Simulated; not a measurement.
# Y: single points about a listed cell, part 2 of 2

How do energy, forces, pressure and gap of Y change under further strains and shifts, swapped elements, distortions that keep the symmetry, other functionals? Each case is one self-consistent run.

DFT PBE, scalar-relativistic, plane waves, PAW. The steps go on from the part before.

### Step 7. One element swapped, cell strained: Y → Sc

Contents of input.yaml:

```yaml
crystal:
  lattice:
    - [0.0, 2.2609814353, 2.2609814353]
    - [2.2609814353, 0.0, 2.2609814353]
    - [2.2609814353, 2.2609814353, 0.0]
  atoms:
    - { symbol: Sc, position: [0.0, 0.0, 0.0] }
basis:
  ecutwfc: 420
kpoints:
  mp_grid: { grid: [16, 16, 16] }
hamiltonian:
  xc: pbe
scf:
  occupations: { method: gaussian, width: 0.1 }
output:
  forces: true
  stress: true
  eigenvalues: true
  populations: true
```

Launch:

```bash
$ dft run input.yaml --threads 1 --pin off --max-ram 1331MiB --backend cpu --events-out ev --progress --plain --runs-dir out
```

What it wrote, cut to the lines that bear on the results:

```text
Warning: RAYON_NUM_THREADS=1 ignored (pool sized by the plan → 1); use --threads N
[...]
Pseudopotentials: kind: paw
Pseudopotential: Sc, paw, valence charge 11, recommended cutoff 420 eV (normal), Sc.paw
Functional definition: PBE
[...]
Crystal: 1 atoms, lattice volume = 23.116 Å³
Basis set: ecut = 420 eV, 459 PW (Γ), exchange–correlation on 48×48×48 points (8 copies of the dense FFT grid, shifted against one another)
Bands: 10, of which v1, the nominal top of the filled ones, is band 6 counted from 1 (5 counted from 0)
Symmetry: 48 space group operations
Space group: Fm-3m (ITA 225), of the structure as read, at distance tolerance 2.8e-5 Å
k-points: 145 of 4096
[...]
SCF iter   1: F=—  HF=-2135.749144 eV  |F-HF|=—  |Δ(HF+E_count)|=         —  Δρ=8.26e-4  dr2=7.55e-5  ethr=1.77e-3  ⟨swp⟩=4.1  Hψ=7417  notcnv=0
[...]
SCF iter   6: F=-2135.748914 eV  HF=-2135.748914 eV  |F-HF|=2.41e-11  |Δ(HF+E_count)|=   2.97e-9  Δρ=6.31e-7  dr2=8.37e-11  ethr=1.48e-10  ⟨swp⟩=2.4  Hψ=4565  notcnv=0
[...]
SCF converged after 6 iterations
Free energy (F): -2135.748914 eV
[...]
E sigma→0 (E₀):  -2135.744324 eV
Entropy (-TS):   -0.009181 eV (-9.181 meV/atom)
Fermi energy:    10.075761 eV
[...]
--- Forces (eV/Å), atoms counted from 1 ---
  atom   1  Sc    -0.00000000     0.00000000     0.00000000
[...]
--- Stress (GPa, compression-positive) ---
        3.638341       0.000000       0.000000
        0.000000       3.638341       0.000000
        0.000000       0.000000       3.638341
  P = ⅓ Tr σ = 3.6383 GPa (36.383 kbar)
--- Band table (eV; the first three rows and the last of 145) ---
  k-point 0: bands = ["-39.1889", "-17.5621", "-17.5621", "-17.5621", "4.7718", "11.7452", "11.7452", "11.7452", "13.2454", "13.2454"]
[...]
--- Löwdin populations: 1 site ---
  site symbol       q [e]
     0     Sc     10.8818
  spilling = 0.010742 (of n_electrons = 11.000000)
```

Wall time 3 s (1 thread of an Arm CPU, shared host); peak memory 0.31 GiB.

By site:

```
atom  Löwdin electrons
 Sc1             10.88
```

### Step 8. A distortion that keeps the symmetry

The change: strain xx, yy, zz, yz, xz, xy = +2.0, +2.0, +2.0, +0.0, +0.0, +0.0 %.

Contents of input.yaml:

```yaml
crystal:
  lattice:
    - [0.0, 2.53363145, 2.53363145]
    - [2.53363145, 0.0, 2.53363145]
    - [2.53363145, 2.53363145, 0.0]
  atoms:
    - { symbol: "Y", position: [0.0, 0.0, 0.0] }
basis:
  ecutwfc: 420
kpoints:
  mp_grid: { grid: [14, 14, 14] }
hamiltonian:
  xc: pbe
scf:
  occupations: { method: gaussian, width: 0.1 }
output:
  forces: true
  stress: true
  eigenvalues: true
```

Launch:

```bash
$ dft run input.yaml --threads 1 --pin off --max-ram 1331MiB --backend cpu --events-out ev --progress --plain --runs-dir out
```

What it wrote, cut to the lines that bear on the results:

```text
Warning: RAYON_NUM_THREADS=1 ignored (pool sized by the plan → 1); use --threads N
[...]
[... 3 set-up lines as earlier in the session ...]
[...]
Crystal: 1 atoms, lattice volume = 32.528 Å³
Basis set: ecut = 420 eV, 609 PW (Γ), exchange–correlation on 48×48×48 points (8 copies of the dense FFT grid, shifted against one another)
Bands: 10, of which v1, the nominal top of the filled ones, is band 6 counted from 1 (5 counted from 0)
[... 2 set-up lines as earlier in the session ...]
k-points: 104 of 2744
[...]
SCF iter   1: F=—  HF=-3848.645793 eV  |F-HF|=—  |Δ(HF+E_count)|=         —  Δρ=1.64e-3  dr2=9.64e-4  ethr=1.77e-3  ⟨swp⟩=5.0  Hψ=5871  notcnv=0
[...]
SCF iter   6: F=-3848.645749 eV  HF=-3848.645749 eV  |F-HF|=1.99e-8  |Δ(HF+E_count)|=   1.27e-7  Δρ=1.16e-5  dr2=3.16e-8  ethr=9.09e-10  ⟨swp⟩=5.3  Hψ=4757  notcnv=0
[...]
SCF converged after 6 iterations
Free energy (F): -3848.645749 eV
[...]
E sigma→0 (E₀):  -3848.641443 eV
Entropy (-TS):   -0.008612 eV (-8.612 meV/atom)
Fermi energy:    9.507946 eV
[...]
--- Forces (eV/Å), atoms counted from 1 ---
  atom   1  Y     -0.00000000    -0.00000000     0.00000000
[...]
--- Stress (GPa, compression-positive) ---
       -0.092179      -0.000000       0.000000
        0.000000      -0.092179       0.000000
       -0.000000      -0.000000      -0.092179
  P = ⅓ Tr σ = -0.0922 GPa (-0.922 kbar)
--- Band table (eV; the first three rows and the last of 104) ---
  k-point 0: bands = ["-33.1462", "-12.8568", "-12.8568", "-12.8568", "4.7810", "11.2863", "11.2863", "11.2863", "13.2952", "13.2952"]
[...]
```

Wall time 2.3 s (1 thread of an Arm CPU, shared host); peak memory 0.29 GiB.

### Step 9. A change within a subgroup

What differs from the listed cell: strain xx, yy, zz, yz, xz, xy = +6.4, +0.4, +0.4, +0.0, +0.0, +0.0 %.

Contents of input.yaml:

```yaml
crystal:
  lattice:
    - [0.0, 2.49387145, 2.49387145]
    - [2.64297145, 0.0, 2.49387145]
    - [2.64297145, 2.49387145, 0.0]
  atoms:
    - { symbol: "Y", position: [0.0, 0.0, 0.0] }
basis:
  ecutwfc: 420
kpoints:
  mp_grid: { grid: [12, 12, 12] }
hamiltonian:
  xc: pbe
scf:
  occupations: { method: gaussian, width: 0.1 }
output:
  forces: true
  stress: true
  eigenvalues: true
  populations: true
```

Launch:

```bash
$ dft run input.yaml --threads 1 --pin off --max-ram 1331MiB --backend cpu --events-out ev --progress --plain --runs-dir out
```

What it wrote, cut to the lines that bear on the results:

```text
Warning: RAYON_NUM_THREADS=1 ignored (pool sized by the plan → 1); use --threads N
[...]
[... 3 set-up lines as earlier in the session ...]
[...]
Crystal: 1 atoms, lattice volume = 32.875 Å³
Basis set: ecut = 420 eV, 625 PW (Γ), exchange–correlation on 48×50×50 points (8 copies of the dense FFT grid, shifted against one another)
Bands: 10, of which v1, the nominal top of the filled ones, is band 6 counted from 1 (5 counted from 0)
Symmetry: 16 space group operations
Space group: I4/mmm (ITA 139), of the structure as read, at distance tolerance 3.2e-5 Å
k-points: 163 of 1728
[...]
SCF iter   1: F=—  HF=-3848.636985 eV  |F-HF|=—  |Δ(HF+E_count)|=         —  Δρ=1.70e-3  dr2=1.03e-3  ethr=1.77e-3  ⟨swp⟩=5.0  Hψ=9163  notcnv=0
[...]
SCF iter   6: F=-3848.636960 eV  HF=-3848.636960 eV  |F-HF|=2.28e-8  |Δ(HF+E_count)|=   1.49e-7  Δρ=1.21e-5  dr2=3.55e-8  ethr=9.09e-10  ⟨swp⟩=5.3  Hψ=7575  notcnv=0
[...]
SCF converged after 6 iterations
Free energy (F): -3848.636960 eV
[...]
E sigma→0 (E₀):  -3848.632267 eV
Entropy (-TS):   -0.009385 eV (-9.385 meV/atom)
Fermi energy:    9.382973 eV
[...]
--- Forces (eV/Å), atoms counted from 1 ---
  atom   1  Y      0.00000000     0.00000000     0.00000000
[...]
--- Stress (GPa, compression-positive) ---
       -1.746519      -0.000000       0.000000
       -0.000000       0.081269       0.000000
        0.000000       0.000000       0.081269
  P = ⅓ Tr σ = -0.5280 GPa (-5.280 kbar)
--- Band table (eV; the first three rows and the last of 163) ---
  k-point 0: bands = ["-33.2964", "-13.0147", "-13.0127", "-13.0127", "4.6779", "10.8521", "11.3292", "11.3292", "12.7648", "13.4615"]
[...]
--- Löwdin populations: 1 site ---
  site symbol       q [e]
     0      Y     10.9446
  spilling = 0.005038 (of n_electrons = 11.000000)
```

Run time: 4 s. Hardware: 1 thread of an Arm CPU, shared host; peak memory 0.31 GiB.

Per atom:

```
atom  Löwdin electrons
  Y1             10.94
```

### Step 10. A distortion that keeps the symmetry

What differs from the listed cell: strain xx, yy, zz, yz, xz, xy = -0.1, -0.1, -0.1, +0.0, +0.0, +0.0 %.

Contents of input.yaml:

```yaml
crystal:
  lattice:
    - [0.0, 2.4837078, 2.4837078]
    - [2.4837078, 0.0, 2.4837078]
    - [2.4837078, 2.4837078, 0.0]
  atoms:
    - { symbol: "Y", position: [0.0, 0.0, 0.0] }
basis:
  ecutwfc: 420
kpoints:
  mp_grid: { grid: [14, 14, 14] }
hamiltonian:
  xc: pbe
scf:
  occupations: { method: gaussian, width: 0.1 }
output:
  forces: true
  stress: true
  eigenvalues: true
  populations: true
```

Launch:

```bash
$ dft run input.yaml --threads 1 --pin off --max-ram 1331MiB --backend cpu --events-out ev --progress --plain --runs-dir out
```

What it wrote, cut to the lines that bear on the results:

```text
Warning: RAYON_NUM_THREADS=1 ignored (pool sized by the plan → 1); use --threads N
[...]
[... 3 set-up lines as earlier in the session ...]
[...]
Crystal: 1 atoms, lattice volume = 30.643 Å³
Basis set: ecut = 420 eV, 609 PW (Γ), exchange–correlation on 48×48×48 points (8 copies of the dense FFT grid, shifted against one another)
Bands: 10, of which v1, the nominal top of the filled ones, is band 6 counted from 1 (5 counted from 0)
[... 1 set-up line as earlier in the session ...]
Space group: Fm-3m (ITA 225), of the structure as read, at distance tolerance 3.1e-5 Å
k-points: 104 of 2744
[...]
SCF iter   1: F=—  HF=-3848.632500 eV  |F-HF|=—  |Δ(HF+E_count)|=         —  Δρ=1.32e-3  dr2=6.07e-4  ethr=1.77e-3  ⟨swp⟩=5.0  Hψ=5878  notcnv=0
[...]
SCF iter   6: F=-3848.632423 eV  HF=-3848.632423 eV  |F-HF|=3.39e-9  |Δ(HF+E_count)|=   1.92e-8  Δρ=5.93e-6  dr2=6.61e-9  ethr=9.09e-10  ⟨swp⟩=4.4  Hψ=3003  notcnv=0
[...]
SCF converged after 6 iterations
Free energy (F): -3848.632423 eV
[...]
E sigma→0 (E₀):  -3848.628324 eV
Entropy (-TS):   -0.008197 eV (-8.197 meV/atom)
Fermi energy:    10.203010 eV
[...]
--- Forces (eV/Å), atoms counted from 1 ---
  atom   1  Y     -0.00000000    -0.00000000     0.00000000
[...]
--- Stress (GPa, compression-positive) ---
        2.460987      -0.000000      -0.000000
       -0.000000       2.460987      -0.000000
       -0.000000      -0.000000       2.460987
  P = ⅓ Tr σ = 2.4610 GPa (24.610 kbar)
--- Band table (eV; the first three rows and the last of 104) ---
  k-point 0: bands = ["-32.3040", "-11.9676", "-11.9676", "-11.9676", "5.3965", "12.0449", "12.0449", "12.0449", "14.2061", "14.2061"]
[...]
--- Löwdin populations: 1 site ---
  site symbol       q [e]
     0      Y     10.9547
  spilling = 0.004118 (of n_electrons = 11.000000)
```

Run time: 2.4 s. Hardware: 1 thread of an Arm CPU, shared host; peak memory 0.29 GiB.

Per atom:

```
atom  Löwdin electrons
  Y1             10.95
```

### Step 11. Summary of results

What follows sums up all 2 parts.

```
step                                             case  energy (meV/atom)  pressure (GPa)  largest force (eV/Å)  gap on the mesh (eV)
   2                       a change within a subgroup               +0.0             8.6                  0.00                  0.00
   3  another functional, on a distorted cell: r2SCAN                n/a             9.2                  0.00                  0.00
   4             a distortion that keeps the symmetry            -131.6*             0.4                  0.00                  0.00
   5                       a change within a subgroup            -129.0*             0.3                  0.00                  0.00
   7       one element swapped, cell strained: Y → Sc                n/a             3.6                  0.00                  0.00
   8             a distortion that keeps the symmetry            -132.0*            -0.1                  0.00                  0.00
   9                       a change within a subgroup            -122.9*            -0.5                  0.00                  0.00
  10             a distortion that keeps the symmetry            -118.9*             2.5                  0.00                  0.00
```

Energies are counted from step 2, with the smearing taken to zero; a star marks another k mesh, which can shift energies by itself, so starred rows don't rank against the others. Other atoms or functionals have another zero of energy (n/a). A gap of 0.00 means none on the mesh at this level.

The distorted cells of the listed formula and level show no gap on the mesh.
